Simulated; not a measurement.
# ZrSi+ (sextet): r2SCANh, BHLYP over a scan of the distance Zr1–Si2, def2-SVP, part 2 of 2

Earlier steps stand in the parts before.

### 17 BHLYP, 3.971 Å

in.yaml reads:

```yaml
crystal:
  periodic: [false, false, false]
  atoms:
    - {symbol: Zr, position_ang: [0.000000, 0.000000, 0.000000]}
    - {symbol: Si, position_ang: [0.000000, 0.000000, 3.971000]}
basis:
  gaussian: {orbitals: def2-SVP}
total_charge: 1
magnetization: {spin_polarized: true, initial_magnetization: 5}
hamiltonian: {xc: {name: BHLYP}}
```

Run with:

```console
$ dft run in.yaml --threads 1 --pin off --events-out ev --progress --plain --max-ram 2393MiB
```

The program printed, shortened:

```text
Functional definition: BHLYP
  name "BHLYP"
  cite "Becke, J. Chem. Phys. 98, 1372 (1993) doi:10.1063/1.464304"
  cite "Becke, Phys. Rev. A 38, 3098 (1988) doi:10.1103/PhysRevA.38.3098"
  cite "Lee, Yang & Parr, Phys. Rev. B 37, 785 (1988) doi:10.1103/PhysRevB.37.785"
[...]
496 factors; integrals over basis functions are off by at most 2.8e-4 eV
[...]
mean field -9139.62053169 eV, -335.8748594823 hartree, gradient 2.9e-6 eV, S^2 8.755304; 8 other end points of the search recorded, 0 dependent functions left out
reference -9139.62067865 eV, -335.8748648830 hartree; 15, 10 occupied and 34, 39 virtual orbitals, 496 factors
Total energy: -9139.62067865 eV, -335.8748648830 hartree
```

Run time: 49 s. Hardware: 1 thread of Arm Neoverse V1, shared host.

From the report: ⟨S²⟩ of the determinant 8.755 (pure sextet: 8.75).

From 2.522 Å: +1.425 eV.

### 18 BHLYP, 4.750 Å

in.yaml, as its differences from that of step 17:

```diff
@@ -4,3 +4,3 @@
     - {symbol: Zr, position_ang: [0.000000, 0.000000, 0.000000]}
-    - {symbol: Si, position_ang: [0.000000, 0.000000, 3.971000]}
+    - {symbol: Si, position_ang: [0.000000, 0.000000, 4.750000]}
 basis:
```

Launched as before.

The program printed, shortened:

```text
Functional definition: BHLYP
  name "BHLYP"
  cite "Becke, J. Chem. Phys. 98, 1372 (1993) doi:10.1063/1.464304"
  cite "Becke, Phys. Rev. A 38, 3098 (1988) doi:10.1103/PhysRevA.38.3098"
  cite "Lee, Yang & Parr, Phys. Rev. B 37, 785 (1988) doi:10.1103/PhysRevB.37.785"
[...]
496 factors; integrals over basis functions are off by at most 3.3e-4 eV
[...]
mean field -9139.37205561 eV, -335.8657281548 hartree, gradient 5.1e-6 eV, S^2 8.755076; 8 other end points of the search recorded, 0 dependent functions left out
reference -9139.37221077 eV, -335.8657338567 hartree; 15, 10 occupied and 34, 39 virtual orbitals, 496 factors
Total energy: -9139.37221077 eV, -335.8657338567 hartree
```

Wall time 90 s (1 thread of Arm Neoverse V1, shared host).

From the report: ⟨S²⟩ of the determinant 8.755 (pure sextet: 8.75).

From 2.522 Å: +1.674 eV.

### 19 BHLYP, 5.600 Å

in.yaml, as its differences from that of step 18:

```diff
@@ -4,3 +4,3 @@
     - {symbol: Zr, position_ang: [0.000000, 0.000000, 0.000000]}
-    - {symbol: Si, position_ang: [0.000000, 0.000000, 4.750000]}
+    - {symbol: Si, position_ang: [0.000000, 0.000000, 5.600000]}
 basis:
```

Launched as before.

The program printed, shortened:

```text
Functional definition: BHLYP
  name "BHLYP"
  cite "Becke, J. Chem. Phys. 98, 1372 (1993) doi:10.1063/1.464304"
  cite "Becke, Phys. Rev. A 38, 3098 (1988) doi:10.1103/PhysRevA.38.3098"
  cite "Lee, Yang & Parr, Phys. Rev. B 37, 785 (1988) doi:10.1103/PhysRevB.37.785"
[...]
496 factors; integrals over basis functions are off by at most 3.1e-4 eV
[...]
mean field -9139.24338303 eV, -335.8609995245 hartree, gradient 8.0e-6 eV, S^2 8.755108; 7 other end points of the search recorded, 0 dependent functions left out
reference -9139.24354791 eV, -335.8610055840 hartree; 15, 10 occupied and 34, 39 virtual orbitals, 496 factors
Total energy: -9139.24354791 eV, -335.8610055840 hartree
```

Run time: 33 s. Hardware: 1 thread of Arm Neoverse V1, shared host.

From the report: ⟨S²⟩ of the determinant 8.755 (pure sextet: 8.75).

From 2.522 Å: +1.802 eV.

### 20 BHLYP, 6.679 Å

in.yaml, as its differences from that of step 19:

```diff
@@ -4,3 +4,3 @@
     - {symbol: Zr, position_ang: [0.000000, 0.000000, 0.000000]}
-    - {symbol: Si, position_ang: [0.000000, 0.000000, 5.600000]}
+    - {symbol: Si, position_ang: [0.000000, 0.000000, 6.679000]}
 basis:
```

Same command.

The program printed, shortened:

```text
Functional definition: BHLYP
  name "BHLYP"
  cite "Becke, J. Chem. Phys. 98, 1372 (1993) doi:10.1063/1.464304"
  cite "Becke, Phys. Rev. A 38, 3098 (1988) doi:10.1103/PhysRevA.38.3098"
  cite "Lee, Yang & Parr, Phys. Rev. B 37, 785 (1988) doi:10.1103/PhysRevB.37.785"
[...]
496 factors; integrals over basis functions are off by at most 1.9e-4 eV
[...]
mean field -9139.17307271 eV, -335.8584156683 hartree, gradient 8.7e-6 eV, S^2 8.755209; 6 other end points of the search recorded, 0 dependent functions left out
reference -9139.17324990 eV, -335.8584221796 hartree; 15, 10 occupied and 34, 39 virtual orbitals, 496 factors
Total energy: -9139.17324990 eV, -335.8584221796 hartree
```

Run time: 41 s. Hardware: 1 thread of Arm Neoverse V1, shared host.

From the report: ⟨S²⟩ of the determinant 8.755 (pure sextet: 8.75).

From 2.522 Å: +1.873 eV.

### 21 BHLYP, 8.422 Å

in.yaml, as its differences from that of step 20:

```diff
@@ -4,3 +4,3 @@
     - {symbol: Zr, position_ang: [0.000000, 0.000000, 0.000000]}
-    - {symbol: Si, position_ang: [0.000000, 0.000000, 6.679000]}
+    - {symbol: Si, position_ang: [0.000000, 0.000000, 8.422000]}
 basis:
```

Launched as before.

The program printed, shortened:

```text
Functional definition: BHLYP
  name "BHLYP"
  cite "Becke, J. Chem. Phys. 98, 1372 (1993) doi:10.1063/1.464304"
  cite "Becke, Phys. Rev. A 38, 3098 (1988) doi:10.1103/PhysRevA.38.3098"
  cite "Lee, Yang & Parr, Phys. Rev. B 37, 785 (1988) doi:10.1103/PhysRevB.37.785"
[...]
496 factors; integrals over basis functions are off by at most 8.1e-5 eV
[...]
mean field -9139.13723394 eV, -335.8570986178 hartree, gradient 8.7e-6 eV, S^2 8.755264; 13 other end points of the search recorded, 0 dependent functions left out
reference -9139.13743107 eV, -335.8571058618 hartree; 15, 10 occupied and 34, 39 virtual orbitals, 496 factors
Total energy: -9139.13743107 eV, -335.8571058618 hartree
```

Run time: 2.4 min. Hardware: 1 thread of Arm Neoverse V1, shared host.

From the report: ⟨S²⟩ of the determinant 8.755 (pure sextet: 8.75).

From 2.522 Å: +1.908 eV.

### 22 The comparison

No level is safe as a reference over these points; UCCSD(T) serves as a yardstick only. It comes from earlier runs at the same points. Energies in eV, counted from 2.522 Å; blanks weren't run or aren't comparable.

```
   level  2.068 Å  2.250 Å  2.522 Å  2.823 Å  3.009 Å  3.469 Å  3.971 Å  4.750 Å  5.600 Å  6.679 Å  8.422 Å
UCCSD(T)    2.055    0.638    0.000    0.224    0.545    1.271    1.623    1.839    1.944    2.005    2.036
 r2SCANh    1.866    0.552    0.000    0.266    0.588    1.361    1.826    2.130    2.273                  
   BHLYP    1.850    0.538    0.000    0.293    0.617    1.152    1.425    1.674    1.802    1.873    1.908
```

Largest miss and mean time a point (UCCSD(T) took 44 s a point; shared hosts):

```
  level  largest miss (eV)    where  time a point
r2SCANh             +0.329  5.600 Å          91 s
  BHLYP             -0.205  2.068 Å          38 s
```

### 23 Results

What follows sums up all 2 parts.

```
                  quantity                value
span of the UCCSD(T) curve             2.055 eV
     largest miss, r2SCANh  +0.329 eV (5.600 Å)
       largest miss, BHLYP  -0.205 eV (2.068 Å)
```

What this shows: Misses are known at 10 of 10 points at best, and only functionals with that many are ranked. BHLYP strays by up to 0.205 eV, at 2.068 Å. Functionals and the yardstick converge differently with the basis, so part of each miss in def2-SVP is the basis. The yardstick itself may be off where one determinant is a poor start. The program flags that the yardstick's amplitudes may have other solutions at some points.
